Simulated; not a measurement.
# CH3AlCl2: a spread of methods and bases

How do the results and run time of CH3AlCl2 respond when the settings are drawn wide?

The runs use an electronic-structure code, Gaussian basis; the settings change from run to run.

## Step 1: The relaxed structure

An earlier PBE0-D4 in a triple-zeta def2 set relaxation fixed the geometry.

SMILES `[CH3][Al]([Cl])[Cl]`, 7 atoms, charge 0, spin multiplicity 1.

Atoms are counted from 1 here; the program's logs count them from 0.

Bond lengths: C1–Al2 1.928 Å, C1–H5 1.091 Å, C1–H6 1.094 Å, C1–H7 1.094 Å, Al2–Cl3 2.090 Å, Al2–Cl4 2.090 Å. Angles: Al2–C1–H5 111.8°, Al2–C1–H6 110.4°, Al2–C1–H7 110.4°, H5–C1–H6 108.6°, H5–C1–H7 108.6°, H6–C1–H7 106.9°, C1–Al2–Cl3 121.2°, C1–Al2–Cl4 122.3°, Cl3–Al2–Cl4 116.5°.

## Step 2: PBE0/def2-SVPD

The input, in.yaml:

```yaml
crystal:
  periodic: [false, false, false]
  atoms:
    - {symbol: C, position_ang: [-0.174130, 0.933582, -0.165960]}
    - {symbol: Al, position_ang: [0.173824, -0.938317, 0.139961]}
    - {symbol: Cl, position_ang: [1.788760, -1.562700, 1.311004]}
    - {symbol: Cl, position_ang: [-1.027122, -2.444756, -0.670400]}
    - {symbol: H, position_ang: [-1.052790, 1.084405, -0.795386]}
    - {symbol: H, position_ang: [-0.332683, 1.452459, 0.783615]}
    - {symbol: H, position_ang: [0.685342, 1.407429, -0.648535]}
basis:
  gaussian: {orbitals: def2-SVPD}
hamiltonian: {xc: {name: PBE0}}
output: {forces: true}
```

Launch:

```sh
dft run in.yaml --threads 4 --pin off --events-out ev --progress --plain --max-ram 10444MiB
```

Output:

```text
Functional definition: PBE0
  name "PBE0"
  cite "Adamo & Barone, J. Chem. Phys. 110, 6158 (1999) doi:10.1063/1.478522"
  cite "Perdew, Burke & Ernzerhof, Phys. Rev. Lett. 77, 3865 (1996) doi:10.1103/PhysRevLett.77.3865"
  parent pbe
  parameter a = 0.25
  parameter kappa = 0.804
  parameter beta = 0.06672455060314922
  exchange = (1 - a)*pbe_x(kappa = kappa, mu = beta*pi^2/3) + a*exact_x
  correlation = pbe_c(beta = beta)
1141 factors; integrals over basis functions are off by at most 1.2e-3 eV
mean field evaluation 1: about -32704.4622 eV, gradient 4.5e1 eV
mean field evaluation 2: about -32702.7109 eV, gradient 4.9e1 eV
mean field evaluation 4: about -32709.4715 eV, gradient 1.6e0 eV
mean field evaluation 8: about -32709.5032 eV, gradient 4.8e-2 eV
mean field -32709.50320478 eV, -1202.0520714780 hartree, gradient 1.5e-5 eV, S^2 0.000000; 0 other end points of the search recorded, 0 dependent functions left out
the calculation of the forces begins
reference -32709.50324253 eV, -1202.0520728652 hartree; 28, 28 occupied and 94, 94 virtual orbitals, 1141 factors
Total energy: -32709.50324253 eV, -1202.0520728652 hartree
Atom 0 at    -0.174130     0.933582    -0.165960 Å, force     0.034626    -0.254162     0.032328 eV/Å
Atom 1 at     0.173824    -0.938317     0.139961 Å, force    -0.054850     0.316825    -0.048825 eV/Å
Atom 2 at     1.788760    -1.562700     1.311004 Å, force     0.265759    -0.117072     0.193163 eV/Å
Atom 3 at    -1.027122    -2.444756    -0.670400 Å, force    -0.194786    -0.262025    -0.130875 eV/Å
Atom 4 at    -1.052790     1.084405    -0.795386 Å, force    -0.217929     0.054848    -0.156636 eV/Å
Atom 5 at    -0.332683     1.452459     0.783615 Å, force    -0.036044     0.136083     0.223798 eV/Å
Atom 6 at     0.685342     1.407429    -0.648535 Å, force     0.203223     0.125503    -0.112953 eV/Å
Dipole moment:    -0.082914     0.430474    -0.072355 e Å
```

Wall time 1.4 s (4 threads of Arm Neoverse V2, shared host); peak memory 0.26 GiB.

Largest force 0.352 eV/Å, dipole 2.13 D.

## Step 3: BCCD(T)/6-31++G**

Set apart from the defaults: multiplicity 3, restricted open-shell orbitals, atoms shaken by 0.15 Å, a point charge of 0.50 e beside it, 2 DIIS vectors, the search for lower states set to off.

The input, in.yaml:

```yaml
crystal:
  periodic: [false, false, false]
  atoms:
    - {symbol: C, position_ang: [0.125251, 0.776919, -0.214877]}
    - {symbol: Al, position_ang: [0.053780, -1.103045, 0.202827]}
    - {symbol: Cl, position_ang: [1.730719, -1.354967, 1.306227]}
    - {symbol: Cl, position_ang: [-0.988561, -2.512593, -0.686569]}
    - {symbol: H, position_ang: [-0.886055, 0.666526, -0.862543]}
    - {symbol: H, position_ang: [-0.308388, 1.666780, 1.029312]}
    - {symbol: H, position_ang: [0.910957, 1.225018, -0.753272]}
basis:
  gaussian: {orbitals: "6-31++G**", point_charges: [{charge: 0.50, position_ang: [5.533, -0.572, 0.198]}]}
magnetization: {spin_polarized: false, initial_magnetization: 2}
hamiltonian: {xc: {name: HF}}
correlation: {method: bccd_t, diis_vectors: 2}
scf: {lower_state_search: off}
```

The command is unchanged.

Output:

```text
Functional definition: HF
  name "HF"
  cite "Fock, Z. Phys. 61, 126 (1930) doi:10.1007/BF01340294"
  parent pbe
  exchange = exact_x
  correlation = 0
these checks for a lower state are left out or cut short: stability, starts, cluster_reference, orbital_swaps, neighbouring_geometries, increment
908 factors; integrals over basis functions are off by at most 9.1e-4 eV
mean field evaluation 1: about -32661.1043 eV, gradient 2.0e1 eV
mean field evaluation 2: about -32661.1528 eV, gradient 2.0e1 eV
mean field evaluation 4: about -32663.2164 eV, gradient 3.1e0 eV
mean field evaluation 8: about -32663.5700 eV, gradient 1.4e0 eV
mean field evaluation 16: about -32664.1292 eV, gradient 2.6e-3 eV
mean field -32664.12924060 eV, -1200.3846090502 hartree, gradient 9.1e-6 eV, S^2 2.000000; 0 other end points of the search recorded, 0 dependent functions left out
16 core orbitals not correlated: weight in the atoms' cores, before any rotation towards them, 1.000 or more for the frozen orbitals, at most 0.000 for the correlated occupied ones
reference -32664.12924060 eV, -1200.3846090502 hartree; 13, 11 occupied and 77, 79 virtual orbitals, 908 factors
second order -11.97203564 eV of doubles, -0.07315168 eV of singles
cycle   1  -12.95008855 eV  change   -9.0e-1 eV  update   7.8e-2
cycle   2  -13.23175677 eV  change   -2.8e-1 eV  update   3.1e-2
cycle   3  -13.29027869 eV  change   -5.9e-2 eV  update   2.1e-2
cycle   4  -13.30083538 eV  change   -1.1e-2 eV  update   1.6e-2
cycle   5  -13.31353159 eV  change   -1.3e-2 eV  update   1.3e-2
cycle   6  -13.32110412 eV  change   -7.6e-3 eV  update   1.1e-2
cycle   7  -13.33501687 eV  change   -1.4e-2 eV  update   8.9e-3
cycle   8  -13.34473969 eV  change   -9.7e-3 eV  update   6.9e-3
cycle   9  -13.33855359 eV  change    6.2e-3 eV  update   5.3e-3
cycle  10  -13.33874587 eV  change   -1.9e-4 eV  update   3.6e-3
cycle  11  -13.33530839 eV  change    3.4e-3 eV  update   2.2e-3
cycle  12  -13.33296213 eV  change    2.3e-3 eV  update   1.5e-3
cycle  13  -13.33138211 eV  change    1.6e-3 eV  update   1.2e-3
cycle  14  -13.33097942 eV  change    4.0e-4 eV  update   1.0e-3
cycle  15  -13.33042562 eV  change    5.5e-4 eV  update   7.8e-4
cycle  16  -13.33038512 eV  change    4.1e-5 eV  update   6.6e-4
cycle  17  -13.33033800 eV  change    4.7e-5 eV  update   5.8e-4
cycle  18  -13.33051050 eV  change   -1.7e-4 eV  update   5.0e-4
cycle  19  -13.33050610 eV  change    4.4e-6 eV  update   3.9e-4
cycle  20  -13.33065303 eV  change   -1.5e-4 eV  update   2.9e-4
cycle  21  -13.33069258 eV  change   -4.0e-5 eV  update   2.2e-4
cycle  22  -13.33074797 eV  change   -5.5e-5 eV  update   1.6e-4
cycle  23  -13.33075354 eV  change   -5.6e-6 eV  update   1.1e-4
cycle  24  -13.33079112 eV  change   -3.8e-5 eV  update   8.0e-5
cycle  25  -13.33079441 eV  change   -3.3e-6 eV  update   6.8e-5
cycle  26  -13.33080381 eV  change   -9.4e-6 eV  update   6.2e-5
cycle  27  -13.33080621 eV  change   -2.4e-6 eV  update   5.7e-5
cycle  28  -13.33081469 eV  change   -8.5e-6 eV  update   5.0e-5
cycle  29  -13.33081461 eV  change    7.7e-8 eV  update   4.4e-5
cycle  30  -13.33081690 eV  change   -2.3e-6 eV  update   3.8e-5
cycle  31  -13.33081263 eV  change    4.3e-6 eV  update   3.1e-5
cycle  32  -13.33080993 eV  change    2.7e-6 eV  update   2.4e-5
perturbative correction -0.40053823 eV, -0.0147195083 hartree
Total energy: -32677.86058876 eV, -1200.8892267875 hartree
Checks for a lower state left out: stability, starts, cluster_reference, orbital_swaps, neighbouring_geometries, increment
```

It took 21 s on 4 threads of Arm Neoverse V2, shared host; peak memory 0.9 GiB.

## Step 4: CCSD/6-31G

Set apart from the defaults: correlated electrons set to outside_noble_gas.

The input, in.yaml:

```yaml
crystal:
  periodic: [false, false, false]
  atoms:
    - {symbol: C, position_ang: [-0.174130, 0.933582, -0.165960]}
    - {symbol: Al, position_ang: [0.173824, -0.938317, 0.139961]}
    - {symbol: Cl, position_ang: [1.788760, -1.562700, 1.311004]}
    - {symbol: Cl, position_ang: [-1.027122, -2.444756, -0.670400]}
    - {symbol: H, position_ang: [-1.052790, 1.084405, -0.795386]}
    - {symbol: H, position_ang: [-0.332683, 1.452459, 0.783615]}
    - {symbol: H, position_ang: [0.685342, 1.407429, -0.648535]}
basis:
  gaussian: {orbitals: 6-31G}
hamiltonian: {xc: {name: HF}}
correlation: {method: ccsd, electrons: outside_noble_gas}
```

The command is unchanged.

Output:

```text
Functional definition: HF
  name "HF"
  cite "Fock, Z. Phys. 61, 126 (1930) doi:10.1007/BF01340294"
  parent pbe
  exchange = exact_x
  correlation = 0
641 factors; integrals over basis functions are off by at most 2.0e-4 eV
mean field evaluation 1: about -32667.3087 eV, gradient 2.2e1 eV
mean field evaluation 2: about -32667.3104 eV, gradient 2.2e1 eV
mean field evaluation 4: about -32668.7858 eV, gradient 1.4e0 eV
mean field evaluation 8: about -32668.7945 eV, gradient 1.7e-5 eV
mean field evaluation 16: about -32668.7941 eV, gradient 3.0e-1 eV
mean field -32668.79445594 eV, -1200.5560525514 hartree, gradient 1.6e-6 eV, S^2 0.000000; 0 other end points of the search recorded, 0 dependent functions left out
16 core orbitals not correlated: weight in the atoms' cores, before any rotation towards them, 1.000 or more for the frozen orbitals, at most 0.000 for the correlated occupied ones
reference -32668.79445594 eV, -1200.5560525514 hartree; 12, 12 occupied and 26, 26 virtual orbitals, 641 factors
second order -5.49487681 eV of doubles, -0.00000000 eV of singles
cycle   1  -6.00735706 eV  change   -5.1e-1 eV  update   7.4e-2
cycle   2  -6.23395390 eV  change   -2.3e-1 eV  update   2.3e-2
cycle   3  -6.28067455 eV  change   -4.7e-2 eV  update   8.9e-3
cycle   4  -6.28226918 eV  change   -1.6e-3 eV  update   2.2e-3
cycle   5  -6.28151345 eV  change    7.6e-4 eV  update   6.2e-4
cycle   6  -6.28145511 eV  change    5.8e-5 eV  update   1.9e-4
cycle   7  -6.28143131 eV  change    2.4e-5 eV  update   4.9e-5
cycle   8  -6.28142791 eV  change    3.4e-6 eV  update   1.6e-5
Total energy: -32675.07588384 eV, -1200.7868907694 hartree
```

Run time: 0.35 s. Hardware: 4 threads of Arm Neoverse V2, shared host.

T1 0.011.

## Step 5: rPW86-PBE/ANO-RCC-VTZP

Options: D3(BJ) dispersion, the search for lower states set to light.

Changes to in.yaml since step 4:

```diff
@@ -11,4 +11,5 @@
 basis:
-  gaussian: {orbitals: 6-31G}
-hamiltonian: {xc: {name: HF}}
-correlation: {method: ccsd, electrons: outside_noble_gas}
+  gaussian: {orbitals: ANO-RCC-VTZP}
+hamiltonian: {xc: {name: rPW86-PBE}, dispersion: d3bj}
+scf: {lower_state_search: light}
+output: {forces: true}
```

Launched as before.

Output:

```text
Functional definition: rPW86-PBE
  name "rPW86-PBE"
  cite "Murray, Lee & Langreth, J. Chem. Theory Comput. 5, 2754 (2009) doi:10.1021/ct900365q"
  cite "Perdew, Burke & Ernzerhof, Phys. Rev. Lett. 77, 3865 (1996) doi:10.1103/PhysRevLett.77.3865"
  parent pbe
  exchange = rpw86_x
  correlation = pbe_c
1405 factors; their error is unknown
mean field evaluation 1: about -32844.4000 eV, gradient 6.9e1 eV
mean field evaluation 2: about -32825.2351 eV, gradient 9.4e1 eV
mean field evaluation 4: about -32855.1680 eV, gradient 9.5e0 eV
mean field evaluation 8: about -32855.3529 eV, gradient 1.8e-1 eV
mean field evaluation 16: about -32855.3530 eV, gradient 4.2e-5 eV
mean field -32855.35296250 eV, -1207.4119512137 hartree, gradient 4.2e-5 eV, S^2 0.000000; 0 other end points of the search recorded, 0 dependent functions left out
the calculation of the forces begins
reference -32855.35310128 eV, -1207.4119563140 hartree; 28, 28 occupied and 146, 146 virtual orbitals, 1405 factors
Total energy: -32855.51157073 eV, -1207.4177799585 hartree
Relativity: scalar
Atom 0 at    -0.174130     0.933582    -0.165960 Å, force    -0.034168     0.153139    -0.029306 eV/Å
Atom 1 at     0.173824    -0.938317     0.139961 Å, force    -0.029436     0.131402    -0.025006 eV/Å
Atom 2 at     1.788760    -1.562700     1.311004 Å, force     0.293935    -0.106355     0.212950 eV/Å
Atom 3 at    -1.027122    -2.444756    -0.670400 Å, force    -0.219153    -0.265627    -0.148134 eV/Å
Atom 4 at    -1.052790     1.084405    -0.795386 Å, force    -0.059362     0.014255    -0.042597 eV/Å
Atom 5 at    -0.332683     1.452459     0.783615 Å, force    -0.011877     0.038152     0.066685 eV/Å
Atom 6 at     0.685342     1.407429    -0.648535 Å, force     0.060061     0.035034    -0.034591 eV/Å
Dipole moment:    -0.078592     0.409812    -0.068642 e Å
```

Wall time 6.5 s (4 threads of Arm Neoverse V2, shared host); peak memory 0.36 GiB.

Largest force 0.378 eV/Å, dipole 2.03 D.

(Part 1 of 2 ends here.)
